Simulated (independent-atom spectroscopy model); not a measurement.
# Characterising YTiGe on paper

Ahead of a measurement on YTiGe, estimate its thin-foil X-ray spectrum, its electron mean free paths, its fluorescence spectrum and its attenuation of X-rays.

Method: independent atoms, textbook formulas over atomic cross sections; no chemical shifts or fine structure; level and line energies, yields and scattering factors come from tables; computed with independent-atom spectroscopy model, version 2.

## Step 1: The sample

- formula: YTiGe
- density: 5.559 g/cm³ (from a deposited cell)
- molar mass: 209.40 g/mol
- atoms per volume: 48.0 per nm³

| element | atoms (%) | mass (%) |
| --- | --- | --- |
| Y | 33.3 | 42.5 |
| Ti | 33.3 | 22.9 |
| Ge | 33.3 | 34.7 |

## Step 2: EDX spectrum in the electron microscope

Model: thin-foil X-ray emission: photons = atoms x relativistic binary-encounter-Bethe cross section (averaged denominator) with Coster-Kronig feeding x tabulated yield and branching; no absorption or detector response; main K, L (from Ca) and M (from Gd) lines over 0.5 percent, close pairs merged.

The inputs of this calculation:

```json
{
  "elements": ["Y", "Ti", "Ge"],
  "counts": [1, 1, 1],
  "density": 5.559,
  "beam_energy": 120.0,
  "range_end": 40
}
```

Units: density in g/cm³, beam_energy in keV, range_end in keV.

Values from the result record (blanks as "-"):

```text
{
  "status": "converged",
  "line_element": ["Ti", "Ti", "Ti", "Ti", "Ti", "Ge", "Ge", "Ge", "Ge", "Ge", "Y", "Y", "Y", "Y", "Y", "Y", "Y", "Y", "Ti", "Ti", "Ge", "Ge", "Y", "Y", "Y"],
  "line_name": ["Ll", "Ln", "La1+2", "Lb1", "Lb3+4", "Ll", "Ln", "La1+2", "Lb1", "Lb3+4", "Ll", "Ln", "La1+2", "Lb1", "Lb6", "Lb3+4", "Lb2+15", "Lg2+3", "Ka1+2", "Kb1+3", "Ka1+2", "Kb1+3", "Ka1+2", "Kb1+3", "Kb2"],
  "line_energy [keV]": [0.3952, 0.4012, 0.4518, 0.4578, 0.5291, 1.0367, 1.0678, 1.188, 1.2191, 1.291, 1.6864, 1.7619, 1.9224, 1.9959, 2.0346, 2.0678, 2.0776, 2.3469, 4.5089, 4.9318, 9.8758, 10.98, 14.933, 16.734, 17.013],
  "line_intensity [% of strongest]": [9.3033, 3.3009, 22.701, 8.4, 3.116, 4.8263, 1.8372, 98.513, 41.633, 5.3944, 3.9272, 1.4536, 100.0, 42.6, 0.60807, 6.3238, 0.5107, 0.86659, 96.371, 12.532, 73.962, 10.593, 47.77, 7.6966, 1.0512]
}
```

Spectrum (EDX); heights are relative areas.

```
   Ti Lℓ 0.3952      9.30 ###
   Ti Lη 0.4012      3.30 #
Ti Lα1+2 0.4518      22.7 #######
  Ti Lβ1 0.4578      8.40 ###
Ti Lβ3+4 0.5291      3.12 #
    Ge Lℓ 1.037      4.83 ##
    Ge Lη 1.068      1.84 #
 Ge Lα1+2 1.188      98.5 ################################
   Ge Lβ1 1.219      41.6 #############
 Ge Lβ3+4 1.291      5.39 ##
     Y Lℓ 1.686      3.93 #
     Y Lη 1.762      1.45 
  Y Lα1+2 1.922       100 ################################
    Y Lβ1 1.996      42.6 ##############
    Y Lβ6 2.035     0.608 
  Y Lβ3+4 2.068      6.32 ##
 Y Lβ2+15 2.078     0.511 
  Y Lγ2+3 2.347     0.867 
 Ti Kα1+2 4.509      96.4 ###############################
 Ti Kβ1+3 4.932      12.5 ####
 Ge Kα1+2 9.876      74.0 ########################
 Ge Kβ1+3 10.98      10.6 ###
  Y Kα1+2 14.93      47.8 ###############
  Y Kβ1+3 16.73      7.70 ##
    Y Kβ2 17.01      1.05
```
(% of the strongest)

## Step 3: Inelastic and elastic paths

Model: electron mean free paths: inelastic by TPP-2M with the stated gap parameter, elastic and transport from Dirac partial-wave cross sections of free atoms, attenuation length as the inelastic path times 1 - 0.738 albedo.

The inputs of this calculation:

```json
{
  "elements": ["Y", "Ti", "Ge"],
  "counts": [1, 1, 1],
  "density": 5.559,
  "electron_energy": [200.0, 300.0, 500.0, 700.0, 1130.0, 5000.0, 5440.0, 10000.0],
  "valence_electrons": 11,
  "tpp_gap_parameter": 0.0
}
```

Units: density in g/cm³, electron_energy in eV, tpp_gap_parameter in eV.

Values from the result record (blanks as "-"):

```text
{
  "status": "converged",
  "inelastic [nm]": [0.74241, 0.94791, 1.3375, 1.7045, 2.4451, 8.0876, 8.6763, 14.49],
  "elastic [nm]": [0.37875, 0.47029, 0.61993, 0.74666, 0.98341, 2.5228, 2.6789, 4.1299],
  "transport [nm]": [1.2188, 1.6397, 2.6637, 3.8744, 7.0203, 58.254, 66.502, 172.91],
  "albedo": [0.37854, 0.36633, 0.33426, 0.30553, 0.25832, 0.12191, 0.11541, 0.077323],
  "attenuation_length [nm]": [0.53501, 0.69164, 1.0075, 1.3202, 1.979, 7.3599, 7.9373, 13.664],
  "plasmon_energy [eV]": 15.564
}
```

| energy (eV) | inelastic (nm) | elastic (nm) | transport (nm) | 3 × attenuation length (nm) |
| --- | --- | --- | --- | --- |
| 200.0 | 0.742 | 0.379 | 1.22 | 1.61 |
| 300.0 | 0.948 | 0.470 | 1.64 | 2.07 |
| 500.0 | 1.34 | 0.620 | 2.66 | 3.02 |
| 700.0 | 1.70 | 0.747 | 3.87 | 3.96 |
| 1130 | 2.45 | 0.983 | 7.02 | 5.94 |
| 5000 | 8.09 | 2.52 | 58.3 | 22.1 |
| 5440 | 8.68 | 2.68 | 66.5 | 23.8 |
| 10000 | 14.5 | 4.13 | 173 | 41.0 |

## Step 4: Fluorescence lines

Model: primary fluorescence of a thick sample under monochromatic X-rays (Sherman equation, cascade cross sections of xraylib); no secondary enhancement or detector response; lines over 1 keV and 0.3 percent, close pairs merged; depth is the 1/e depth of the way in and out.

The inputs of this calculation:

```json
{
  "elements": ["Y", "Ti", "Ge"],
  "counts": [1, 1, 1],
  "density": 5.559,
  "photon_energy": 17.479,
  "incidence_angle": 90,
  "take_off_angle": 30
}
```

Units: density in g/cm³, photon_energy in keV, incidence_angle in degrees, take_off_angle in degrees.

Values from the result record (blanks as "-"):

```text
{
  "status": "converged",
  "line_element": ["Ti", "Ge", "Ge", "Y", "Y", "Y"],
  "line_name": ["Ka1+2", "Ka1+2", "Kb1+3", "Ka1+2", "Kb1+3", "Kb2"],
  "line_energy [keV]": [4.5089, 9.8758, 10.98, 14.933, 16.734, 17.013],
  "line_intensity [% of strongest]": [0.89077, 33.49, 5.7815, 100.0, 19.14, 2.6755],
  "line_depth [um]": [2.1521, 8.6902, 10.474, 10.721, 12.736, 13.035]
}
```

Spectrum (XRF); heights are relative areas.

```
Ti Kα1+2 4.509     0.891 
Ge Kα1+2 9.876      33.5 ###########
Ge Kβ1+3 10.98      5.78 ##
 Y Kα1+2 14.93       100 ################################
 Y Kβ1+3 16.73      19.1 ######
   Y Kβ2 17.01      2.68 #
```
(% of the strongest)

## Step 5: Attenuation of hard X-rays

Model: mass attenuation by the mixture rule over the Elam, Ravel and Sieber tables (photoabsorption, coherent and incoherent scattering); narrow-beam half-value layer.

The inputs of this calculation:

```json
{
  "elements": ["Y", "Ti", "Ge"],
  "counts": [1, 1, 1],
  "density": 5.559,
  "photon_energy": [7.74, 9.85, 15, 20, 30, 50, 80, 140.5, 470.0, 511]
}
```

Units: density in g/cm³, photon_energy in keV.

Values from the result record (blanks as "-"):

```text
{
  "status": "converged",
  "mass_attenuation [cm^2/g]": [134.82, 70.311, 49.603, 47.371, 15.837, 3.8814, 1.1046, 0.31143, 0.086822, 0.082757],
  "half_value_layer [mm]": [0.0092483, 0.017734, 0.025137, 0.026322, 0.078734, 0.32125, 1.1288, 4.0038, 14.361, 15.067],
  "photo_share [%]": [98.357, 97.486, 97.733, 98.294, 96.763, 92.234, 81.564, 53.84, 6.0528, 5.1173],
  "coherent_share [%]": [1.5958, 2.4085, 2.0801, 1.4865, 2.4969, 4.5295, 7.1353, 9.2402, 3.287, 2.9261],
  "incoherent_share [%]": [0.047254, 0.10549, 0.18663, 0.21987, 0.73991, 3.2369, 11.301, 36.92, 90.66, 91.957]
}
```

With the share that passes 1 mm:

| energy (keV) | μ/ρ (cm²/g) | μ (1/cm) | half-value layer (mm) | through 1 mm |
| --- | --- | --- | --- | --- |
| 7.740 | 135 | 749 | 0.00925 | < 1e-13 |
| 9.850 | 70.3 | 391 | 0.0177 | < 1e-13 |
| 15.00 | 49.6 | 276 | 0.0251 | 1.1e-12 |
| 20.00 | 47.4 | 263 | 0.0263 | 3.7e-12 |
| 30.00 | 15.8 | 88.0 | 0.0787 | 1.5e-04 |
| 50.00 | 3.88 | 21.6 | 0.321 | 0.12 |
| 80.00 | 1.10 | 6.14 | 1.13 | 0.54 |
| 140.5 | 0.311 | 1.73 | 4.00 | 0.84 |
| 470.0 | 0.0868 | 0.483 | 14.4 | 0.95 |
| 511.0 | 0.0828 | 0.460 | 15.1 | 0.96 |

## Step 6: What came out

```
                               quantity                value
               strongest thin-foil line   Y Lα1+2, 1.922 keV
              inelastic path at 1130 eV              2.45 nm
               attenuation length there              1.98 nm
           free-electron plasmon energy              15.6 eV
            strongest fluorescence line   Y Kα1+2, 14.93 keV
                     depth of that line              10.7 μm
half-value layer at 7.740 and 511.0 keV  0.00925 and 15.1 mm
```

What this shows: The strongest feature of the thin-foil spectrum is Y Lα1+2 at 1.922 keV. With 33 % of the atoms, Ge carries 39 % of the listed signal. Ge Lα1+2 follows closely at 99 %. At 1130 eV, 95 % of a signal at normal exit comes from the top 5.9 nm (three attenuation lengths). Above that the inelastic path grows about as energy to the power 0.82. The strongest feature of the fluorescence is Y Kα1+2 at 14.93 keV. With 33 % of the atoms, Y carries 75 % of the listed signal. Absorption leads at 140.5 keV and Compton scattering from 470.0 keV on. Bonding is absent from the model, so shifts and fine structure near edges are missing.
